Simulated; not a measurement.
# PtRh: relativity, spin-orbit coupling and the nucleus

What happens to PtRh at a fixed cell under these changes: no relativity; spin-orbit coupling on; point nuclei?

Computed with an electronic-structure code (DFT, at the level named in each step, unless a step's input says otherwise).

1 further run of the same task is left out (it didn't finish).

## 1. The system as given

The structure is trigonal, space group R-3m (No. 166). Conventional cell: a = 2.741 Å, b = 2.741 Å, c = 13.429 Å, α = 90.00°, β = 90.00°, γ = 120.00°. Rh (site symmetry -3m) is surrounded by 6 Rh at 2.74 Å and 6 Pt at 2.74 Å. Pt (site symmetry -3m) is surrounded by 6 Pt at 2.74 Å and 6 Rh at 2.74 Å.

As a file:

```
CELL_PARAMETERS angstrom
1.37026 0.79112 4.47624
-1.37026 0.79112 4.47624
0.00000 -1.58224 4.47624
ATOMIC_POSITIONS crystal
Rh 0.50000 0.50000 0.50000
Pt 0.00000 0.00000 0.00000
```

The cell is one relaxed in the Materials Project, used as it stands.

Atoms are numbered in the order of the input: Rh1, Pt2.

## 2. No relativity, LAPW

The input, input.yaml:

```yaml
crystal:
  lattice:
    - [1.370260657, 0.7911203592, 4.4762400203]
    - [-1.370260657, 0.7911203592, 4.4762400203]
    - [0.0, -1.5822407184, 4.4762400203]
  atoms:
    - { symbol: Rh, position: [0.5, 0.5, 0.5] }
    - { symbol: Pt, position: [0.0, 0.0, 0.0] }
kpoints:
  mp_grid: { grid: [14, 14, 14] }
  band_path:
    path:
      - [0.0, 0.0, 0.0]
      - [0.5, 0.5, 0.5]
      - [0.8125091906, 0.1874908094, 0.5]
      - [0.5, -0.1874908094, 0.1874908094]
      - [0.5, 0.0, 0.0]
      - [0.0, 0.0, 0.0]
      - [0.3437454047, -0.3437454047, 0.0]
      - [0.6562545953, 0.0, 0.3437454047]
      - [0.5, 0.0, 0.5]
    npoints: 5
scf:
  occupations: { method: fermi_dirac, width: 0.03 }
hamiltonian:
  xc: lda
  pseudopotentials:
    kind: all_electron
    lapw: { basis_error: 0.00025 }
    relativity: none
output:
  forces: true
  stress: true
  eigenvalues: true
```

Started as:

```
$ dft run input.yaml --threads 1 --pin off --max-ram 2048MiB --backend cpu --events-out ev --progress --plain --runs-dir out
```

The program printed:

```text
LAPW: plane waves up to 9.145 Å⁻¹, error target 2.5e-4 eV per atom; Rh in spheres of 1.370 Å, 27 of its electrons in bands, Dirac shells []; Pt in spheres of 1.370 Å, 48 of its electrons in bands, Dirac shells []
Engine: dft
Pseudopotentials: kind: all_electron
Pseudopotential: Rh, LAPW, valence charge 27, Schrödinger's equation, point nucleus
Pseudopotential: Pt, LAPW, valence charge 48, Schrödinger's equation, point nucleus
Functional definition: SPW92
  exchange = slater_x
  correlation = pw_c
Crystal: 2 atoms, lattice volume = 29.115 Å³
Basis set: ecut = 318.6029537892511 eV, 349 PW (Γ), FFT grids on a1−a3, a2−a3, a3, exchange–correlation at level 2
Bands: 45, of which v1, the nominal top of the filled ones, is band 38 counted from 1 (37 counted from 0)
Symmetry: 12 space group operations
Space group: R-3m (ITA 166), of the structure as read, at distance tolerance 3.1e-5 Å
k-points: 288 of 2744
Non-local potential: Rh, projectors of the file, none
Non-local potential: Pt, projectors of the file, none
Initial density: superposition of atomic densities (chi_scale 0.1, normalization cell)
Initial wavefunctions: plane waves of lowest kinetic energy (no species holds an atomic orbital)
Functional: x = slater, c = lda
iter 1 solved again at ethr=2.88e-4 eV; its pass at ethr=1.00e-1 eV (dr2=2.16e-1 eV) is discarded
SCF iter   1: F=—  HF=-598932.737253 eV  |F-HF|=—  |Δ(HF+E_count)|=         —  Δρ=2.96e-2  dr2=2.17e-1  ethr=2.88e-4  ⟨swp⟩=3.0  Hψ=80150  notcnv=0
preconditioner: auto → Kerker (q_TF=auto, 3.194 Å⁻¹)  [metal: Δε(μ)=0.008 eV  Ē_g=13.247 eV  σ=0.030 eV  W_gap=0.07  n_scr=16 (ndim 8)  ℏωp=30.0 eV  f_vac=0.000  D(μ)=3.87/eV (n_scr^D=60)]
SCF iter   2: F=—  HF=-598932.167383 eV  |F-HF|=—  |Δ(HF+E_count)|=   5.70e-1  Δρ=5.49e-3  dr2=2.61e-2  ethr=2.88e-4  ⟨swp⟩=2.9  Hψ=40098  notcnv=0  defer=1
SCF iter   3: F=—  HF=-598932.104749 eV  |F-HF|=—  |Δ(HF+E_count)|=   6.26e-2  Δρ=6.40e-3  dr2=1.53e-2  ethr=3.48e-5  ⟨swp⟩=2.0  Hψ=39268  notcnv=0
SCF iter   4: F=—  HF=-598932.106453 eV  |F-HF|=—  |Δ(HF+E_count)|=         —  Δρ=8.21e-3  dr2=6.97e-2  ethr=2.04e-5  ⟨swp⟩=2.0  Hψ=37477  notcnv=0
the basis was enlarged: its passes take 762.2 KiB over the memory plan, 1 of 1 planned eigensolver slots
SCF iter   5: F=—  HF=-598932.099255 eV  |F-HF|=—  |Δ(HF+E_count)|=   7.20e-3  Δρ=2.69e-3  dr2=3.62e-3  ethr=2.04e-5  ⟨swp⟩=2.0  Hψ=34163  notcnv=0
SCF iter   6: F=—  HF=-598932.098794 eV  |F-HF|=—  |Δ(HF+E_count)|=   4.61e-4  Δρ=1.69e-3  dr2=2.81e-3  ethr=4.82e-6  ⟨swp⟩=2.0  Hψ=37561  notcnv=0
iter 7 solved again at ethr=3.18e-8 eV; its pass at ethr=3.75e-6 eV (dr2=2.39e-5 eV) is discarded
SCF iter   7: F=—  HF=-598932.098469 eV  |F-HF|=—  |Δ(HF+E_count)|=   3.25e-4  Δρ=3.54e-4  dr2=2.39e-5  ethr=3.18e-8  ⟨swp⟩=2.0  Hψ=62330  notcnv=0
SCF iter   8: F=—  HF=-598932.098453 eV  |F-HF|=—  |Δ(HF+E_count)|=   1.63e-5  Δρ=1.40e-4  dr2=3.66e-6  ethr=3.18e-8  ⟨swp⟩=2.0  Hψ=37467  notcnv=0
SCF iter   9: F=—  HF=-598932.098453 eV  |F-HF|=—  |Δ(HF+E_count)|=   3.66e-7  Δρ=6.59e-5  dr2=2.96e-6  ethr=4.89e-9  ⟨swp⟩=2.0  Hψ=37469  notcnv=0
SCF iter  10: F=—  HF=-598932.098453 eV  |F-HF|=—  |Δ(HF+E_count)|=   3.02e-7  Δρ=2.25e-5  dr2=3.85e-7  ethr=3.95e-9  ⟨swp⟩=2.0  Hψ=37468  notcnv=0
SCF iter  11: F=—  HF=-598932.098453 eV  |F-HF|=—  |Δ(HF+E_count)|=   3.91e-8  Δρ=1.24e-5  dr2=1.25e-7  ethr=5.14e-10  ⟨swp⟩=2.0  Hψ=37469  notcnv=0
SCF iter  12: F=-598932.098453 eV  HF=-598932.098453 eV  |F-HF|=5.47e-9  |Δ(HF+E_count)|=   1.44e-8  Δρ=3.61e-6  dr2=6.02e-9  ethr=1.67e-10  ⟨swp⟩=2.0  Hψ=37468  notcnv=0
SCF 1 converged in 12 iterations: F = -598932.098453 eV  dr2 = 6.02e-9
NSCF: frozen V_eff on 41 k-points
SCF converged after 12 iterations
Free energy (F): -598932.098453 eV
Harris-Foulkes:  -598932.098453 eV  (|F-HF|=5.47e-9)
Internal energy: -598932.087073 eV  (E = F + TS)
E sigma→0 (E₀):  -598932.092763 eV
Entropy (-TS):   -0.011380 eV (-5.690 meV/atom)
Fermi energy:    26.212061 eV
--- Per-component energies (eV) ---
  E_band       = -8963.427334
  E_kinetic    = 598693.503680
  E_xc         = -12467.917544
  E_electrostatic = -1185157.673209  (all electrons and nuclei)
  E_smearing   = -0.011380  (= −TS)
  E_closure    = 0.000000  (closes the sum)
  E_atoms      = -598917.877313  (free atoms, spherical and without spin; not in F)
  Σ components = -598932.098453   (vs F -598932.098453, Δ=0.00e0)
  Basis errors (estimates in eV, not in F): energy 4.8e-5 per atom: plane waves 3.7e-5 (1.9e-5 summed), levels above the bands 7.0e-233, relativity 0.0e0, radial functions 1.0e-5, core shells 2.4e-7; eigenvalues (radial functions only) 3.5e-7; not estimated: angular momenta, meshes, grids; target (lapw.basis_error) 2.5e-4; muffin-tin radii Rh 1.370 Å, Pt 1.370 Å
--- Forces (eV/Å), atoms counted from 1 ---
  atom   1  Rh    -0.00000000     0.00000000    -0.00000000
  atom   2  Pt     0.00000000    -0.00000000     0.00000000
  max |Σ_I F_I| component: 1.97e-31 eV/Å
--- Stress (GPa, compression-positive) ---
       13.046107       0.000000       0.000000
        0.000000      13.046107      -0.000000
        0.000000      -0.000000      10.268434
  P = ⅓ Tr σ = 12.1202 GPa (121.202 kbar)
--- Band table (eV; the first three rows and the last of 288) ---
  k-point 0: bands = ["-450.8416", "-450.7898", "-450.7898", "-280.0115", "-279.9978", "-279.9978", "-279.9501", "-279.9501", "-274.5053", "-274.5053", "-274.4742", "-274.4558", "-274.4558", "-51.9493", "-51.9340", "-51.9340", "-51.9072", "-51.9072", "-51.8833", "-51.8778", "-49.6223", "-46.0446", "-20.7092", "-20.2568", "-20.2568", "-18.2217", "-18.0233", "-18.0233", "19.0737", "19.9290", "22.2124", "22.2124", "22.8896", "23.0421", "23.0421", "24.8665", "24.8665", "26.4719", "26.4719", "27.2045", "35.1510", "40.9151", "41.6164", "46.5088", "46.5088"]
  k-point 1: bands = ["-450.8416", "-450.7898", "-450.7898", "-280.0115", "-279.9978", "-279.9978", "-279.9501", "-279.9501", "-274.5053", "-274.5053", "-274.4742", "-274.4558", "-274.4558", "-51.9492", "-51.9341", "-51.9340", "-51.9072", "-51.9072", "-51.8834", "-51.8778", "-49.6177", "-46.0405", "-20.7027", "-20.2874", "-20.2642", "-18.2211", "-18.0499", "-18.0297", "19.2554", "20.0629", "22.1111", "22.3450", "22.8991", "22.9784", "23.1143", "24.7394", "24.9031", "25.5358", "26.4114", "28.3369", "35.1366", "41.2048", "41.8681", "45.8538", "46.2030"]
  k-point 2: bands = ["-450.8416", "-450.7898", "-450.7898", "-280.0115", "-279.9978", "-279.9978", "-279.9501", "-279.9501", "-274.5053", "-274.5053", "-274.4742", "-274.4558", "-274.4558", "-51.9491", "-51.9342", "-51.9341", "-51.9072", "-51.9071", "-51.8837", "-51.8776", "-49.6046", "-46.0290", "-20.6844", "-20.3727", "-20.2847", "-18.2194", "-18.1240", "-18.0476", "19.7546", "20.4230", "21.8763", "22.5493", "22.7195", "23.1801", "23.3078", "24.3035", "24.7021", "25.0366", "26.2444", "29.8433", "35.1602", "41.7777", "42.5309", "44.5472", "44.9032"]
  k-point 287: bands = ["-450.8416", "-450.7898", "-450.7898", "-280.0115", "-279.9978", "-279.9978", "-279.9501", "-279.9501", "-274.5053", "-274.5053", "-274.4742", "-274.4558", "-274.4558", "-51.9493", "-51.9340", "-51.9340", "-51.9072", "-51.9072", "-51.8833", "-51.8778", "-49.6214", "-46.0464", "-20.6579", "-20.2559", "-20.2559", "-18.2837", "-18.0248", "-18.0248", "19.9305", "20.9536", "22.4572", "22.4572", "22.6590", "23.3574", "23.7410", "23.7410", "24.4820", "24.4820", "25.4780", "25.4780", "40.7008", "41.3968", "42.5740", "43.7184", "49.4991"]
```

Run time: 3.5 min. Hardware: 1 thread of Arm Neoverse V1, shared host; peak memory 1.4 GiB.

Result: pressure 12.12 GPa; no gap.

## 3. Spin-orbit coupling on, PAW

Changes to input.yaml since step 2:

```diff
@@ -26,6 +26,3 @@
   xc: lda
-  pseudopotentials:
-    kind: all_electron
-    lapw: { basis_error: 0.00025 }
-    relativity: none
+  pseudopotentials: { kind: paw_fr }
 output:
@@ -34 +31,5 @@
   eigenvalues: true
+  efg: { contact_densities: true }
+magnetization:
+  noncollinear: true
+  spin_orbit: true
```

Started as:

```
$ dft run input.yaml --threads 1 --pin off --max-ram 2048MiB --backend cpu --events-out ev --progress --plain --runs-dir out
```

The program printed:

```text
basis.fft_grid_basis auto: the FFT boxes are laid along the combinations [[1, 0, -1], [0, 1, -1], [0, 0, 1]] of the cell's own vectors, 2.741, 2.741 and 4.748 Å long. The dense box has 20×20×32 points. Along the cell's own vectors, as sized, it would have 32×32×32, 2.56 times as many. Of the 12 symmetry operations that the crystal satisfies within crystal.symmetry.tolerance (time reversal apart; of a slab, those that keep its plane) the dense box along the cell's own vectors carries 12, and the one as laid loses 8 of those. basis.fft_grid_basis: typed keeps the cell's own vectors: state it where this run's energies or levels are differenced outside the engine with another run's, or held beside a run that keeps those vectors.
[... 1 set-up line as earlier in the session ...]
Pseudopotentials: kind: paw_fr
Pseudopotential: Rh, paw_fr, valence charge 17, recommended cutoff 420 eV (normal)#standard-fr
Pseudopotential: Pt, paw_fr, valence charge 18, recommended cutoff 420 eV (normal)#standard-fr
[... 3 set-up lines as earlier in the session ...]
non-collinear run that drives no moment, with spin-orbit: no starting moment large enough to seed its density (crystal.atoms[].spin), no starting occupations that ask for one, no magnetisation constraint and no magnetic field, so the semilocal B_xc is pinned to zero
Crystal: 2 atoms, lattice volume = 29.115 Å³
Basis set: ecut = 420 eV, 555 PW (Γ), FFT grids on a1−a3, a2−a3, a3
Bands: 44, of which v1, the nominal top of the filled ones, is band 35 counted from 1 (34 counted from 0)
Symmetry: 12 space group operations + 12 with time reversal
Magnetic group: BNS 166.98 (UNI 1328), of the structure as read, at distance tolerance 3.1e-5 Å
k-points: 288 of 2744
Projection manifold: j_resolved (fully-relativistic pseudo-atomic orbitals)
Non-local potential: Rh, projectors of the file, l = 0: 3, l = 1: 4, l = 2: 4, l = 3: 2
Non-local potential: Pt, projectors of the file, l = 0: 3, l = 1: 4, l = 2: 4, l = 3: 2
PAW form: soft (Blöchl's): semilocal exchange-correlation on the pseudo side does not see the compensation charge
PAW frozen core: Rh, regenerated for the run's functional, and the local potential with it (the file was generated under x = pbe(κ = 0.804, μ = 0.2195149727645171), c = pbe(β = 0.06672455060314922))
PAW frozen core: Pt, regenerated for the run's functional, and the local potential with it (the file was generated under x = pbe(κ = 0.804, μ = 0.2195149727645171), c = pbe(β = 0.06672455060314922))
PAW one-centre angular grid: Rh, 590 points (default); XC on 64 Gauss nodes
PAW one-centre angular grid: Pt, 590 points (default); XC on 64 Gauss nodes
[... 1 set-up line as earlier in the session ...]
Initial wavefunctions: pseudopotential atomic-orbital guess
[... 1 set-up line as earlier in the session ...]
SCF iter   1: F=—  HF=-18559.886046 eV  |F-HF|=—  |Δ(HF+E_count)|=         —  Δρ=1.16e-1  dr2=4.74e0  dr2_m=0.00e0 (ungated)  ethr=3.10e-3  |M|=0.00e0 ∫|m|=0.00e0 μB  |m|>n=0.0e0 m-floor=0.0e0 τ_xc=0.0e0  β_m=0.30  ⟨swp⟩=7.5  Hψ=28443  notcnv=0
preconditioner: auto → Kerker (q_TF=auto, 2.813 Å⁻¹)  [metal: Δε(μ)=0.003 eV  Ē_g=9.171 eV  σ=0.030 eV  W_gap=0.03  n_scr=16 (ndim 8)  ℏωp=30.0 eV  f_vac=0.000  D(μ)=3.57/eV (n_scr^D=48)]
spin=Noncollinear: Kerker preconditioning applied to the charge; magnetization (m_x, m_y, m_z) channels mix plain (no charge-response kernel on spin).
SCF iter   2: F=—  HF=-18559.129804 eV  |F-HF|=—  |Δ(HF+E_count)|=   7.56e-1  Δρ=7.33e-2  dr2=1.51e0  dr2_m=0.00e0 (ungated)  ethr=3.10e-3  |M|=0.00e0 ∫|m|=0.00e0 μB  |m|>n=0.0e0 m-floor=0.0e0 τ_xc=0.0e0  β_m=0.49  ⟨swp⟩=2.8  Hψ=11008  notcnv=0  defer=646
SCF iter   3: F=—  HF=-18558.686703 eV  |F-HF|=—  |Δ(HF+E_count)|=   4.43e-1  Δρ=2.95e-2  dr2=4.41e-1  dr2_m=0.00e0 (ungated)  ethr=3.10e-3  |M|=0.00e0 ∫|m|=0.00e0 μB  |m|>n=0.0e0 m-floor=0.0e0 τ_xc=0.0e0  β_m=0.45  ⟨swp⟩=2.0  Hψ=9581  notcnv=0  defer=646
SCF iter   4: F=—  HF=-18558.650037 eV  |F-HF|=—  |Δ(HF+E_count)|=   3.67e-2  Δρ=1.13e-2  dr2=1.63e-2  dr2_m=0.00e0 (ungated)  ethr=1.26e-3  |M|=0.00e0 ∫|m|=0.00e0 μB  |m|>n=0.0e0 m-floor=0.0e0 τ_xc=0.0e0  β_m=0.73  ⟨swp⟩=2.0  Hψ=8200  notcnv=0  defer=636
SCF iter   5: F=—  HF=-18558.652295 eV  |F-HF|=—  |Δ(HF+E_count)|=   2.26e-3  Δρ=4.44e-3  dr2=1.32e-2  dr2_m=0.00e0 (ungated)  ethr=4.66e-5  |M|=0.00e0 ∫|m|=0.00e0 μB  |m|>n=0.0e0 m-floor=0.0e0 τ_xc=0.0e0  β_m=0.78  ⟨swp⟩=2.0  Hψ=11459  notcnv=0  defer=638
SCF iter   6: F=—  HF=-18558.651189 eV  |F-HF|=—  |Δ(HF+E_count)|=   1.11e-3  Δρ=6.26e-4  dr2=2.68e-4  dr2_m=0.00e0 (ungated)  ethr=3.76e-5  |M|=0.00e0 ∫|m|=0.00e0 μB  |m|>n=0.0e0 m-floor=0.0e0 τ_xc=0.0e0  β_m=0.89  ⟨swp⟩=1.0  Hψ=6017  notcnv=0  defer=638
SCF iter   7: F=—  HF=-18558.651158 eV  |F-HF|=—  |Δ(HF+E_count)|=   3.11e-5  Δρ=1.42e-4  dr2=7.80e-6  dr2_m=0.00e0 (ungated)  ethr=7.65e-7  |M|=0.00e0 ∫|m|=0.00e0 μB  |m|>n=0.0e0 m-floor=0.0e0 τ_xc=0.0e0  β_m=0.92  ⟨swp⟩=1.0  Hψ=6027  notcnv=0  defer=638
SCF iter   8: F=—  HF=-18558.651159 eV  |F-HF|=—  |Δ(HF+E_count)|=   4.93e-7  Δρ=5.62e-5  dr2=1.48e-6  dr2_m=0.00e0 (ungated)  ethr=2.23e-8  |M|=0.00e0 ∫|m|=0.00e0 μB  |m|>n=0.0e0 m-floor=0.0e0 τ_xc=0.0e0  β_m=0.96  ⟨swp⟩=2.0  Hψ=8376  notcnv=0  defer=638
SCF iter   9: F=-18558.651158 eV  HF=-18558.651158 eV  |F-HF|=7.08e-9  |Δ(HF+E_count)|=   1.11e-7  Δρ=8.14e-6  dr2=1.20e-8  dr2_m=0.00e0 (ungated)  ethr=2.86e-10  |M|=0.00e0 ∫|m|=0.00e0 μB  |m|>n=0.0e0 m-floor=0.0e0 τ_xc=0.0e0  ⟨swp⟩=8.0  Hψ=25589  notcnv=0
SCF 1 converged in 9 iterations: F = -18558.651158 eV  dr2 = 1.20e-8
NSCF: frozen V_eff on 41 k-points
SCF converged after 9 iterations
Magnetization: |M| = 0.0000 μB,  M = (+0.0000, +0.0000, +0.0000) μB
Absolute magnetization: 0.0000 μB (∫|m|)
  site 0: m = (+0.0000, +0.0000, +0.0000) μB, |m| = 0.0000 μB  (R = 1.13 Å)
  site 1: m = (+0.0000, +0.0000, +0.0000) μB, |m| = 0.0000 μB  (R = 1.13 Å)
Free energy (F): -18558.651158 eV
Harris-Foulkes:  -18558.651158 eV  (|F-HF|=7.08e-9)
Internal energy: -18558.640866 eV  (E = F + TS)
E sigma→0 (E₀):  -18558.646012 eV
Entropy (-TS):   -0.010292 eV (-5.146 meV/atom)
Fermi energy:    22.392255 eV
--- Per-component energies (eV) ---
  E_band       = -240.264907
  E_kinetic    = 1210.539468
  E_local      = -3055.442307  (includes V_loc(G=0)·N_el)
  E_nonlocal   = 554.404947
  E_hartree    = 1097.500131
  E_xc         = -481.016918
  E_vxc        = -580.961138  (∫ρ·V_xc dr)
  E_paw        = -12667.664921  (= ΣΔE_a)
  E_vpaw       = -563.806726  (= ΣTr[D̂ρ^β])
  E_aug_tail   = 0.000898  (compensation charges beyond the density's cutoff)
  E_ewald      = -5218.060378
  E_core_change = 1.098213  (= ΣΔE_core)
  E_smearing   = -0.010292  (= −TS)
  E_closure    = -0.000000  (closes the sum)
  Σ components = -18558.651158   (vs F -18558.651158, Δ=0.00e0)
--- Forces (eV/Å), atoms counted from 1 ---
  atom   1  Rh     0.00000000     0.00000000     0.00000000
  atom   2  Pt     0.00000000     0.00000000    -0.00000000
  max |Σ_I F_I| component: 6.31e-30 eV/Å
--- Stress (GPa, compression-positive) ---
      -10.054502       0.000000       0.000000
        0.000000     -10.054502      -0.000000
        0.000000      -0.000000     -12.312180
  P = ⅓ Tr σ = -10.8071 GPa (-108.071 kbar)
--- PAW observables at the nuclei: V_zz in 10²¹ V/m², potentials from the cell's mean, atoms counted from 1 ---
  atom   1  Rh V_zz =    -1.442459   η = 0.0000   by run symmetry: allowed
            electrostatic potential = -7035.414581 V   contact ρ = 788158.716460 e/Å³
  atom   2  Pt V_zz =    +4.224376   η = 0.0000   by run symmetry: allowed
            electrostatic potential = -16204.884683 V   contact ρ = 12164150.844922 e/Å³
--- Band table (eV; the first three rows and the last of 288) ---
  k-point 0: bands = ["-76.3776", "-76.3776", "-56.0585", "-56.0585", "-41.6827", "-41.6827", "-26.7214", "-26.7214", "-26.4624", "-26.4624", "-26.3414", "-26.3414", "-22.6876", "-22.6876", "-22.5180", "-22.5180", "12.8212", "12.8212", "15.6859", "15.6859", "17.7901", "17.7901", "18.6623", "18.6623", "18.9249", "18.9249", "19.1975", "19.1975", "19.3850", "19.3850", "21.1141", "21.1141", "21.1643", "21.1643", "22.2811", "22.2811", "22.5404", "22.5404", "22.8687", "22.8687", "29.4732", "29.4732", "36.9042", "36.9042"]
  k-point 1: bands = ["-76.3763", "-76.3763", "-56.0556", "-56.0556", "-41.6865", "-41.6865", "-26.7232", "-26.7232", "-26.4704", "-26.4704", "-26.3580", "-26.3580", "-22.6921", "-22.6921", "-22.5338", "-22.5338", "13.0153", "13.0153", "15.8265", "15.8265", "17.7881", "17.7881", "18.6821", "18.6821", "18.9334", "18.9334", "19.1748", "19.1748", "19.4216", "19.4216", "20.9726", "20.9726", "21.1679", "21.1679", "21.3110", "21.3110", "22.6318", "22.6318", "23.9265", "23.9265", "29.4590", "29.4590", "37.1993", "37.1993"]
  k-point 2: bands = ["-76.3726", "-76.3726", "-56.0474", "-56.0474", "-41.6973", "-41.6973", "-26.7287", "-26.7287", "-26.4957", "-26.4957", "-26.4009", "-26.4009", "-22.7075", "-22.7075", "-22.5748", "-22.5748", "13.5713", "13.5713", "16.2103", "16.2103", "17.6943", "17.6943", "18.5792", "18.5792", "18.9641", "18.9641", "19.2761", "19.2761", "19.6219", "19.6219", "20.2214", "20.2214", "20.8418", "20.8418", "21.2919", "21.2919", "22.4632", "22.4632", "25.3650", "25.3650", "29.5072", "29.5072", "37.6749", "37.6749"]
  k-point 287: bands = ["-76.3776", "-76.3776", "-56.0587", "-56.0587", "-41.6822", "-41.6822", "-26.6195", "-26.6195", "-26.5545", "-26.5545", "-26.3410", "-26.3410", "-22.7075", "-22.7075", "-22.5188", "-22.5188", "13.9168", "13.9168", "16.2358", "16.2358", "17.9860", "17.9860", "17.9879", "17.9879", "19.0280", "19.0280", "19.1883", "19.1883", "19.6831", "19.6831", "20.0119", "20.0119", "20.6034", "20.6034", "21.1955", "21.1955", "21.5122", "21.5122", "21.6991", "21.6991", "36.0703", "36.0703", "36.5529", "36.5529"]
```

Run time: 94 s. Hardware: 1 thread of Arm Neoverse V1, shared host; peak memory 0.95 GiB.

Read from it: pressure -10.81 GPa; no gap; Vzz Rh1 -1.44 (η = 0.00), Pt2 4.22 (η = 0.00) (10²¹ V/m²).

[end of part 1 of 2]
